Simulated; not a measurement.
# Te4Pt3 (R-3m): equation of state with a fit, by script

A script is to give an equation of state with a fit; the system is Te4Pt3 (R-3m).

Computed with an electronic-structure code through its Python package. Level of theory: DFT LDA, plane waves, PAW.

### Step 1. Starting point

Symmetry: R-3m, No. 166, trigonal system. Conventional cell: a = 3.988 Å, b = 3.988 Å, c = 35.390 Å, α = 90.00°, β = 90.00°, γ = 120.00°. Around Te (site symmetry 3m) lie 3 Pt at 2.64 Å. Around Te (site symmetry 3m) lie 3 Pt at 2.67 Å. Pt (site symmetry -3m) is surrounded by 6 Te at 2.67 Å. Pt (site symmetry 3m) is surrounded by 3 Te at 2.64 Å and 3 Pt at 2.73 Å.

The script holds or builds the structure itself.

### Step 2. Script

The input, run_eos.py:

```python
import warnings

import dft
import numpy as np
from pymatgen.analysis.eos import EOS

VECTORS = np.array([
    [1.994, 1.151236, 11.796667],
    [-1.994, 1.151236, 11.796667],
    [0.0, -2.302473, 11.796667],
])
SITES = [
    ("Te", [0.443, 0.443, 0.443]),
    ("Te", [0.557, 0.557, 0.557]),
    ("Te", [0.295, 0.295, 0.295]),
    ("Te", [0.705, 0.705, 0.705]),
    ("Pt", [0.0, 0.0, 0.0]),
    ("Pt", [0.146, 0.146, 0.146]),
    ("Pt", [0.854, 0.854, 0.854]),
]


def build(cell):
    crystal = dft.Crystal(lattice=dft.Lattice.of(cell))
    for symbol, position in SITES:
        crystal = crystal.atom(symbol, position)
    return crystal

warnings.simplefilter("ignore", dft.DeckWarning)

volumes, energies = [], []
for scale in np.linspace(0.94, 1.06, 7):
    cell = VECTORS * scale ** (1 / 3)
    base = build(cell).calculation()
    base = base.functional("lda").occupations(dft.OccupationsMethod.METHFESSEL_PAXTON, width=0.05)
    base = base.basis(500).kpoints(8, 8, 8)
    report = base.run().report
    volumes.append(abs(np.linalg.det(cell)) / len(SITES))
    energies.append(report["free_energy_ev"] / len(SITES))
    print(f"V = {volumes[-1]:8.4f} A^3/atom  F = {energies[-1]:.5f} eV/atom")

for form in ["vinet", "pourier_tarantola"]:
    fit = EOS(eos_name=form).fit(volumes, energies)
    print(f"{form:18s} V0 {fit.v0:8.4f} A^3/atom  B0 {fit.b0_GPa:7.1f} GPa  B1 {fit.b1:5.2f}")
```

### Step 3. The input behind the calls

The engine receives this input (first run):

```yaml
crystal:
  lattice:
    - [1.9532947007788297, 1.127734793453268, 11.555851122343276]
    - [-1.9532947007788297, 1.127734793453268, 11.555851122343276]
    - [0.0, -2.255470566492645, 11.555851122343276]
  atoms:
    - { symbol: Te, position: [0.443, 0.443, 0.443] }
    - { symbol: Te, position: [0.557, 0.557, 0.557] }
    - { symbol: Te, position: [0.295, 0.295, 0.295] }
    - { symbol: Te, position: [0.705, 0.705, 0.705] }
    - { symbol: Pt, position: [0.0, 0.0, 0.0] }
    - { symbol: Pt, position: [0.146, 0.146, 0.146] }
    - { symbol: Pt, position: [0.854, 0.854, 0.854] }
basis:
  ecutwfc: 500.0
kpoints:
  mp_grid:
    grid: [8, 8, 8]
hamiltonian:
  xc: lda
scf:
  occupations:
    method: methfessel_paxton
    width: 0.05
```

### Step 4. Launch

The run is started by

```bash
python run_eos.py
```

The program printed:

```text
V =  21.8188 A^3/atom  F = -9149.48240 eV/atom
V =  22.2830 A^3/atom  F = -9149.49152 eV/atom
V =  22.7472 A^3/atom  F = -9149.49220 eV/atom
V =  23.2114 A^3/atom  F = -9149.48544 eV/atom
V =  23.6757 A^3/atom  F = -9149.47209 eV/atom
V =  24.1399 A^3/atom  F = -9149.45294 eV/atom
V =  24.6041 A^3/atom  F = -9149.42865 eV/atom
vinet              V0  22.5533 A^3/atom  B0   131.3 GPa  B1  4.96
pourier_tarantola  V0  22.5539 A^3/atom  B0   131.3 GPa  B1  4.83
```

Wall time 1.9 min (1 thread of Intel Xeon 6975P-C (Granite Rapids), shared host); peak memory 1 GiB.

### Step 5. What changed from run to run

The engine's inputs for some of the other runs:

Run 2, against run 1:

```diff
@@ -3,3 +3,3 @@
-    - [1.9532947007788297, 1.127734793453268, 11.555851122343276]
-    - [-1.9532947007788297, 1.127734793453268, 11.555851122343276]
-    - [0.0, -2.255470566492645, 11.555851122343276]
+    - [1.9670507504859829, 1.135676849441565, 11.63723303690232]
+    - [-1.9670507504859829, 1.135676849441565, 11.63723303690232]
+    - [0.0, -2.2713546853679603, 11.63723303690232]
```

Run 5, against run 1:

```diff
@@ -3,3 +3,3 @@
-    - [1.9532947007788297, 1.127734793453268, 11.555851122343276]
-    - [-1.9532947007788297, 1.127734793453268, 11.555851122343276]
-    - [0.0, -2.255470566492645, 11.555851122343276]
+    - [2.0072056828628653, 1.1588603016631462, 11.874792899318368]
+    - [-2.0072056828628653, 1.1588603016631462, 11.874792899318368]
+    - [0.0, -2.317721609949002, 11.874792899318368]
```

Run 7, against run 1:

```diff
@@ -3,3 +3,3 @@
-    - [1.9532947007788297, 1.127734793453268, 11.555851122343276]
-    - [-1.9532947007788297, 1.127734793453268, 11.555851122343276]
-    - [0.0, -2.255470566492645, 11.555851122343276]
+    - [2.033107967909899, 1.1738149872340624, 12.028032935045019]
+    - [-2.033107967909899, 1.1738149872340624, 12.028032935045019]
+    - [0.0, -2.3476309940809474, 12.028032935045019]
```

### Step 6. Run by run

From the records of these 7 runs:

| run | volume (Å³/atom) | energy from run 3 (meV/atom) | SCF cycles | CPU time (s) |
| --- | --- | --- | --- | --- |
| 1 | 21.819 | 9.80 | 9 | 15 |
| 2 | 22.283 | 0.68 | 9 | 17 |
| 3 | 22.747 | 0.00 | 9 | 18 |
| 4 | 23.211 | 6.76 | 7 | 16 |
| 5 | 23.676 | 20.11 | 8 | 16 |
| 6 | 24.140 | 39.26 | 7 | 16 |
| 7 | 24.604 | 63.54 | 7 | 17 |

Energies are free energies F = E - TS of the smeared occupations. 

### Step 7. Outcome

```
                      quantity           value
                 runs compared               7
               range of energy  63.54 meV/atom
lowest point, volume (Å³/atom)          22.747
      equilibrium volume (fit)   22.55 Å³/atom
            bulk modulus (fit)         131 GPa
```

A third-order Birch-Murnaghan fit through the 7 points (the script's own form differs a little) has its minimum at 22.55 Å³ an atom, 2.8 % below the typed cell, with a bulk modulus of 131 GPa and dB/dP = 5.0. From that minimum the energy rises by 10.5 meV an atom on the compressed side and 64.2 meV on the expanded side. Shape and fractional positions are held along the curve, so the bulk modulus is an upper value where they are free to relax. For a metal this k-point mesh is coarse: on a finer one energies can move by several to tens of meV an atom and pressures by half a GPa or more, differences at one mesh by less. Spin-orbit coupling, which matters for elements this heavy, is left out.
